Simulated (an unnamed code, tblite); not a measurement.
# [Ni(CN)4]2- (C4N4Ni (-2)): one state, many levels, part 2 of 2

Aim: run the singlet of [Ni(CN)4]2- (C4N4Ni (-2)) at one geometry on many levels, and compare frontier levels, spin and run time.

unnamed code, Gaussian basis; as each input shows. The steps go on from the part before.

### Step 16. HF/STO-3G

Contents of in.yaml:

```yaml
crystal:
  periodic: [false, false, false]
  atoms:
    - {symbol: Ni, position_ang: [0.000006, 0.000007, -0.000223]}
    - {symbol: C, position_ang: [1.875087, -0.001039, -0.034011]}
    - {symbol: N, position_ang: [3.057770, -0.001806, -0.056767]}
    - {symbol: C, position_ang: [0.001350, 1.875373, 0.012070]}
    - {symbol: N, position_ang: [0.002087, 3.058237, 0.021623]}
    - {symbol: C, position_ang: [-1.875160, 0.001148, 0.030492]}
    - {symbol: N, position_ang: [-3.057918, 0.001697, 0.048871]}
    - {symbol: C, position_ang: [-0.001257, -1.875370, -0.008972]}
    - {symbol: N, position_ang: [-0.001975, -3.058266, -0.013092]}
basis:
  gaussian: {orbitals: STO-3G, initial_orbitals: start.molden}
total_charge: -2
hamiltonian: {xc: hf}
scf: {omitted_lower_state_checks: [starts]}
output: {orbitals: {seedname: orbitals}}
```

Launch:

```bash
> dft run in.yaml --threads 4 --pin off --events-out ev --progress --plain --max-ram 8704MiB
```

What it wrote:

```text
Functional definition: HF
  name "HF"
  cite "Fock, Z. Phys. 61, 126 (1930) doi:10.1007/BF01340294"
  parent pbe
  exchange = exact_x
  correlation = 0
these checks for a lower state are left out or cut short: starts
717 factors; integrals over basis functions are off by at most 5.3e-4 eV
mean field evaluation 1: about -50438.1296 eV, gradient 6.9e1 eV
mean field evaluation 2: about -50452.9421 eV, gradient 1.0e1 eV
mean field evaluation 4: about -50457.4190 eV, gradient 1.6e1 eV
mean field evaluation 8: about -50458.5680 eV, gradient 4.5e-1 eV
mean field -50458.56883043 eV, -1854.3182024718 hartree, gradient 1.5e-5 eV, S^2 0.000000; 0 other end points of the search recorded, 0 dependent functions left out
reference -50458.56883043 eV, -1854.3182024718 hartree; 41, 41 occupied and 17, 17 virtual orbitals, 717 factors
Total energy: -50458.56883043 eV, -1854.3182024718 hartree
Checks for a lower state left out: starts
```

Run time: 0.5 s. Hardware: 4 threads of Arm Neoverse V2, shared host.

Report: HOMO 5.85 eV, LUMO 15.57 eV. Doubts: highest occupied level lies above zero.

### Step 17. CCSD(T)/def2-SVPD

Edit in.yaml of step 16 so:

```diff
@@ -13,5 +13,5 @@
 basis:
-  gaussian: {orbitals: STO-3G, initial_orbitals: start.molden}
+  gaussian: {orbitals: def2-SVPD, initial_orbitals: start.molden}
 total_charge: -2
-hamiltonian: {xc: hf}
+correlation: {method: ccsd_t}
 scf: {omitted_lower_state_checks: [starts]}
```

Same command.

What it wrote:

```text
Functional definition: HF
  name "HF"
  cite "Fock, Z. Phys. 61, 126 (1930) doi:10.1007/BF01340294"
  parent pbe
  exchange = exact_x
  correlation = 0
these checks for a lower state are left out or cut short: starts
1950 factors; integrals over basis functions are off by at most 1.4e-3 eV
mean field evaluation 1: about -51032.2558 eV, gradient 3.3e1 eV
mean field evaluation 2: about -51035.5406 eV, gradient 2.6e0 eV
mean field evaluation 4: about -51037.4236 eV, gradient 5.2e0 eV
mean field evaluation 8: about -51037.4921 eV, gradient 3.3e-3 eV
mean field -51037.49209127 eV, -1875.5932398995 hartree, gradient 2.2e-6 eV, S^2 0.000000; 0 other end points of the search recorded, 0 dependent functions left out; unrestricted orbitals would lower it
mean field evaluation 16: about -51037.5499 eV, gradient 5.9e-1 eV
13 core orbitals not correlated: weight in the atoms' cores, before any rotation towards them, 1.000 or more for the frozen orbitals, at most 0.000 for the correlated occupied ones
reference -51037.49209127 eV, -1875.5932398995 hartree; 28, 28 occupied and 153, 153 virtual orbitals, 1950 factors
second order -45.01290013 eV of doubles, -0.00000000 eV of singles
cycle   1  -41.52200713 eV  change     3.5e0 eV  update   3.0e-1
cycle   2  -43.90696647 eV  change    -2.4e0 eV  update   1.4e-1
cycle   3  -44.48817492 eV  change   -5.8e-1 eV  update   8.9e-2
cycle   4  -44.71639971 eV  change   -2.3e-1 eV  update   4.5e-2
cycle   5  -44.71685623 eV  change   -4.6e-4 eV  update   2.0e-2
cycle   6  -44.73847572 eV  change   -2.2e-2 eV  update   1.0e-2
cycle   7  -44.74026214 eV  change   -1.8e-3 eV  update   4.5e-3
cycle   8  -44.73599016 eV  change    4.3e-3 eV  update   1.8e-3
cycle   9  -44.73768049 eV  change   -1.7e-3 eV  update   6.5e-4
cycle  10  -44.73842878 eV  change   -7.5e-4 eV  update   2.5e-4
cycle  11  -44.73794384 eV  change    4.8e-4 eV  update   1.6e-4
cycle  12  -44.73798134 eV  change   -3.7e-5 eV  update   6.5e-5
perturbative correction -2.48365225 eV, -0.0912725365 hartree
Total energy: -51084.71372485 eV, -1877.3286029257 hartree
Checks for a lower state left out: starts
```

It took 3.9 min on 4 threads of Arm Neoverse V2, shared host; peak memory 3.4 GiB.

From the report: Hartree-Fock HOMO -3.86 eV, LUMO 8.95 eV; T1 0.037. Doubts: restricted state is unstable towards broken spin symmetry.

### Step 18. MP2/def2-TZVPD

Edit in.yaml of step 17 so:

```diff
@@ -13,5 +13,5 @@
 basis:
-  gaussian: {orbitals: def2-SVPD, initial_orbitals: start.molden}
+  gaussian: {orbitals: def2-TZVPD, initial_orbitals: start.molden}
 total_charge: -2
-correlation: {method: ccsd_t}
+correlation: {method: mp2}
 scf: {omitted_lower_state_checks: [starts]}
```

Launched as before.

What it wrote:

```text
Functional definition: HF
  name "HF"
  cite "Fock, Z. Phys. 61, 126 (1930) doi:10.1007/BF01340294"
  parent pbe
  exchange = exact_x
  correlation = 0
these checks for a lower state are left out or cut short: starts
2321 factors; integrals over basis functions are off by at most 9.7e-4 eV
mean field evaluation 1: about -51050.6030 eV, gradient 4.0e1 eV
mean field evaluation 2: about -51053.7095 eV, gradient 2.8e0 eV
mean field evaluation 4: about -51054.5331 eV, gradient 2.4e0 eV
mean field evaluation 8: about -51054.5465 eV, gradient 3.5e-4 eV
mean field -51054.54651923 eV, -1876.2199785670 hartree, gradient 5.1e-6 eV, S^2 0.000000; 0 other end points of the search recorded, 0 dependent functions left out; unrestricted orbitals would lower it
13 core orbitals not correlated: weight in the atoms' cores, before any rotation towards them, 1.000 or more for the frozen orbitals, at most 0.000 for the correlated occupied ones
reference -51054.54651923 eV, -1876.2199785670 hartree; 28, 28 occupied and 303, 303 virtual orbitals, 2321 factors
second order -56.37898427 eV of doubles, -0.00000000 eV of singles
Total energy: -51110.92550350 eV, -1878.2918680239 hartree
Checks for a lower state left out: starts
```

It took 20 s on 4 threads of Arm Neoverse V2, shared host; peak memory 1.5 GiB.

Report: Hartree-Fock HOMO -3.85 eV, LUMO 8.51 eV. Doubts: restricted state is unstable towards broken spin symmetry.

### Step 19. RPA/def2-TZVPD

Edit in.yaml of step 18 so:

```diff
@@ -15,4 +15,4 @@
 total_charge: -2
-correlation: {method: mp2}
+hamiltonian: {xc: pbe}
+correlation: {method: rpa}
 scf: {omitted_lower_state_checks: [starts]}
-output: {orbitals: {seedname: orbitals}}
```

The command is unchanged.

What it wrote:

```text
Functional definition: PBE
  name "PBE"
  cite "Perdew, Burke & Ernzerhof, Phys. Rev. Lett. 77, 3865 (1996) doi:10.1103/PhysRevLett.77.3865"
  parent pbe
  parameter kappa = 0.804
  parameter beta = 0.06672455060314922
  exchange = pbe_x(kappa = kappa, mu = beta*pi^2/3)
  correlation = pbe_c(beta = beta)
these checks for a lower state are left out or cut short: starts
2321 factors; integrals over basis functions are off by at most 9.7e-4 eV
mean field evaluation 1: about -51138.9899 eV, gradient 1.4e1 eV
mean field evaluation 2: about -51139.3881 eV, gradient 7.9e-1 eV
mean field evaluation 4: about -51139.3866 eV, gradient 5.1e-3 eV
mean field -51139.38664891 eV, -1879.3377958260 hartree, gradient 5.8e-6 eV, S^2 0.000000; 0 other end points of the search recorded, 0 dependent functions left out
13 core orbitals not correlated: weight in the atoms' cores, before any rotation towards them, 1.000 or more for the frozen orbitals, at most 0.000 for the correlated occupied ones
reference -51048.68285977 eV, -1876.0044930564 hartree; 28, 28 occupied and 303, 303 virtual orbitals, 2321 factors
Total energy: -51131.71983140 eV, -1879.0560454795 hartree
Checks for a lower state left out: starts
```

It took 19 s on 4 threads of Arm Neoverse V2, shared host; peak memory 1.4 GiB.

### Step 20. Comparison

```
               level  functions  HOMO (eV)  LUMO (eV)  gap (eV)   time
           HF/STO-3G         58       5.85      15.57      9.72  0.5 s
      LDA/def2-TZVPD        344       1.91       5.32      3.41  3.3 s
    PBE-D4/def2-SVPD        194       2.31       5.74      3.43    3 s
   PBE-D4/def2-TZVPD        344       2.21       5.60      3.40    7 s
revPBE-D4/def2-TZVPD        344       2.31       5.70      3.39    7 s
r2SCAN-D4/def2-TZVPD        344       2.03       5.72      3.69   12 s
 B3LYP-D4/def2-TZVPD        344       0.56       6.18      5.63   11 s
   PBE0-D4/def2-SVPD        194       0.32       6.54      6.22  4.6 s
  PBE0-D4/def2-TZVPD        344       0.23       6.40      6.17   18 s
  LC-ωPBE/def2-TZVPD        344      -2.54       8.16     10.70  7.5 s
  PBE+10HF/def2-SVPD        194       1.56       6.06      4.51  4.3 s
  PBE+15HF/def2-SVPD        194       1.16       6.22      5.07  4.5 s
  PBE+40HF/def2-SVPD        194      -1.05       6.99      8.04  5.5 s
```

Energy pieces by basis (eV):

```
     basis           HF  MP2 correlation  CCSD correlation      (T)              total
 def2-SVPD  -51037.4921         -45.0129          -44.7380  -2.4837        -51084.7137
def2-TZVPD  -51054.5465         -56.3790                             -51110.9255 (MP2)
```

The correlation energy is far from converged in these sets, so it jumps between bases; where outer-core shells are correlated, the sets cover them unevenly.

### Step 21. What came out

This closing draws on all 2 parts.

| quantity | value |
| --- | --- |
| gap in def2-TZVPD, named functionals, smallest and largest | 3.39 eV (revPBE-D4), 10.70 eV (LC-ωPBE) |
| gap over the share of exact exchange | 3.43 eV at 0, 8.04 eV at 0.4 |
| correlation energy, CCSD(T)/def2-SVPD | -47.22 eV |
| correlation energy, MP2/def2-TZVPD | -56.38 eV |
| PBE0 total energy, smallest basis above largest | 16.67 eV (def2-SVPD, def2-TZVPD) |

**Reading.** Orbital gaps of the named functionals in def2-TZVPD span 3.39 eV (revPBE-D4) to 10.70 eV (LC-ωPBE); exact exchange widens it. Raising the share of exact exchange from 0 to 0.4 moves the HOMO by -3.36 eV and the LUMO by +1.25 eV. Notes on CCSD(T)/def2-SVPD and its Hartree-Fock reference, which MP2 shares: restricted state is unstable towards broken spin symmetry.

The slowest run with a step of its own, CCSD(T)/def2-SVPD, took 3.9 min; the quickest functional in def2-TZVPD took 3.3 s (shared host).
